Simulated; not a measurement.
# Mg2NiTe3: one candidate of a structure search

Aim: relax a trial structure of Mg2NiTe3 and see where it ends, then test the end with a random kick.

Program: an electronic-structure code. Level of theory: DFT PBE, scalar-relativistic, plane waves, PAW. These are calculated values, not measurements.

### Step 1. The starting structure

It takes space group P-3m1 (No. 164, trigonal). Conventional cell: a = 4.034 Å, b = 4.034 Å, c = 20.963 Å, α = 90.00°, β = 90.00°, γ = 120.00°. Mg (site symmetry 3m) is surrounded by 4 Te at 2.59 to 2.62 Å and 3 Mg at 2.76 Å. Around Ni (site symmetry 3m) lie 4 Te at 2.59 to 2.62 Å and 3 Ni at 2.76 Å. Te (site symmetry 3m) has 4 Mg at 2.59 to 2.62 Å in its first shell of neighbours. Te (site symmetry 3m) has 4 Ni at 2.59 to 2.62 Å in its first shell of neighbours.

Structure file:

```
CELL_PARAMETERS angstrom
4.03441 0.00000 0.00000
-2.01721 3.49390 0.00000
0.00000 0.00000 20.96298
ATOMIC_POSITIONS crystal
Mg 0.66667 0.33333 0.29795
Mg 0.00000 0.00000 0.63128
Mg 0.00000 0.00000 0.36872
Mg 0.33333 0.66667 0.70205
Ni 0.33333 0.66667 0.96462
Ni 0.66667 0.33333 0.03538
Te 0.66667 0.33333 0.42270
Te 0.00000 0.00000 0.75603
Te 0.33333 0.66667 0.08937
Te 0.66667 0.33333 0.91063
Te 0.00000 0.00000 0.24397
Te 0.33333 0.66667 0.57730
```

The start is an ordering of an alloy on its end members' structure types: elements ordered on the sites of the NiTe type, Ni/Mg on Ni (P-3m1, No. 164).

### Step 2. The guess as it stands, on a coarse mesh

input.yaml

```yaml
crystal:
  lattice:
    - [4.03441076, 0.0, 0.0]
    - [-2.01720538, 3.4939022, 0.0]
    - [0.0, 0.0, 20.96298016]
  atoms:
    - { symbol: Mg, position: [0.66666667, 0.33333333, 0.29795023] }
    - { symbol: Mg, position: [0.0, 0.0, 0.63128357] }
    - { symbol: Mg, position: [0.0, 0.0, 0.36871643] }
    - { symbol: Mg, position: [0.33333333, 0.66666667, 0.70204977] }
    - { symbol: Ni, position: [0.33333333, 0.66666667, 0.9646169], spin: 2.0 }
    - { symbol: Ni, position: [0.66666667, 0.33333333, 0.0353831], spin: 2.0 }
    - { symbol: Te, position: [0.66666667, 0.33333333, 0.42269878] }
    - { symbol: Te, position: [0.0, 0.0, 0.75603211] }
    - { symbol: Te, position: [0.33333333, 0.66666667, 0.08936544] }
    - { symbol: Te, position: [0.66666667, 0.33333333, 0.91063456] }
    - { symbol: Te, position: [0.0, 0.0, 0.24396789] }
    - { symbol: Te, position: [0.33333333, 0.66666667, 0.57730122] }
basis:
  ecutwfc: 420
kpoints:
  mp_grid: { grid: [6, 6, 1] }
hamiltonian:
  xc: pbe
scf:
  occupations: { method: gaussian, width: 0.1 }
  lower_state_search: "off"
output:
  forces: true
  stress: true
  eigenvalues: true
  populations: true
magnetization:
  spin_polarized: true
```

The run is started by

```console
> dft run input.yaml --threads 4 --pin off --max-ram 8192MiB --backend cpu --events-out ev --progress --plain --runs-dir out
```

Output (excerpt; [...] marks lines left out):

```text
[...]
SCF converged after 23 iterations
Magnetization: -0.0000 μB (86.0000 up, 86.0000 down)
Absolute magnetization: 0.0000 μB (∫|ρ↑−ρ↓|, with the PAW one-centre terms)
Spin contamination: 0.0000 ħ² per cell (⟨S²⟩ above its minimum at these occupations)
[...]
Free energy (F): -61257.327429 eV
[...]
E sigma→0 (E₀):  -61257.319258 eV
Entropy (-TS):   -0.016341 eV (-1.362 meV/atom)
Fermi energy:    9.059338 eV
[...]
--- Forces (eV/Å), atoms counted from 1 ---
  atom   1  Mg     0.00000000    -0.00000000    -1.04144982
  atom   2  Mg     0.00000000    -0.00000000    -1.02363769
  atom   3  Mg    -0.00000000     0.00000000     1.02363769
[...]
--- Stress (GPa, compression-positive) ---
       12.305700       0.000000       0.000000
       -0.000000      12.305700       0.000000
        0.000000       0.000000       8.844387
  P = ⅓ Tr σ = 11.1519 GPa (111.519 kbar)
--- Band table (eV; the first three rows and the last of 14) ---
[...]
--- Löwdin populations: 12 sites ---
  site symbol       q [e]    m [muB]
     0     Mg      8.7130    -0.0000
     1     Mg      8.7127    -0.0000
     2     Mg      8.7127    -0.0000
     3     Mg      8.7130    -0.0000
     4     Ni     17.5819    -0.0000
     5     Ni     17.5819    -0.0000
     6     Te     17.0369     0.0000
     7     Te     17.0164     0.0000
     8     Te     16.1702    -0.0000
     9     Te     16.1702    -0.0000
    10     Te     17.0164     0.0000
    11     Te     17.0369     0.0000
  spilling = 0.008941 (of n_electrons = 172.000000)
```

It took 24 s on 4 threads of Intel Xeon at 2.50GHz (Skylake/Cascade Lake), shared host; peak memory 1.1 GiB.

Per atom:

| atom | Löwdin electrons |
| --- | --- |
| Mg1 | 8.71 |
| Mg2 | 8.71 |
| Mg3 | 8.71 |
| Mg4 | 8.71 |
| Ni5 | 17.58 |
| Ni6 | 17.58 |
| Te7 | 17.04 |
| Te8 | 17.02 |
| Te9 | 16.17 |
| Te10 | 16.17 |
| Te11 | 17.02 |
| Te12 | 17.04 |

The Löwdin counts miss 1.54 of the 172 electrons, which the atomic orbitals do not span, so they are no charges.

The probe gives pressure 11.2 GPa, largest force 2.03 eV/Å, gap on this mesh none (metal). A cheap, loose relaxation comes first.

(Part 1 of 4 ends here.)
